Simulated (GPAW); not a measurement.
Crystal: VOs.

```
CELL_PARAMETERS angstrom
2.76341 0.00000 0.00000
-1.38171 2.39318 0.00000
0.00000 0.00000 4.25802
ATOMIC_POSITIONS crystal
Os 0.00000 0.00000 0.50000
V 0.66667 0.33333 0.00000
```

The cell comes from a database or a generator and needn't be the stable form of this composition.

Base run:

```yaml
Program: GPAW 26.7.0
Functional: RPBE
Potentials_or_basis: the program's PAW data sets (release 1.2.1) made for this functional
Cutoff: 600 eV
Basis: pw
k_mesh: 11 × 11 × 6
Occupations: gaussian, width 0.02 eV
Spin: collinear spin, ferromagnetic start
Starting_moments: "[1.0, 2.0] μB"
```

Its results: band gap on the k mesh none (metal or under the smearing width); pressure 4.1 GPa; net moment 0.81 μB per cell; site moments Os -0.01; V +0.67 μB.

Question: The run is repeated on the same cell with these changes: functional from RPBE to LDA. What comes out?

Answer: Band gap on the k mesh none (metal or under the smearing width); pressure -16.9 GPa; net moment 0.43 μB per cell; site moments Os +0.01; V +0.34 μB.

LDA binds more tightly than RPBE, so the same cell stands under less pressure.

Caveats: so large a pressure means that the cell lies far from this level's equilibrium, or that cutoff or potentials fall short (some runs).

Wall time of the runs with 2 atoms in the input: LDA single point, 88 s; RPBE single point, 94 s. They ran on one thread of Arm Neoverse V1. The times give a sense of scale, and aren't a controlled comparison. The hosts were shared, so the times are rough.
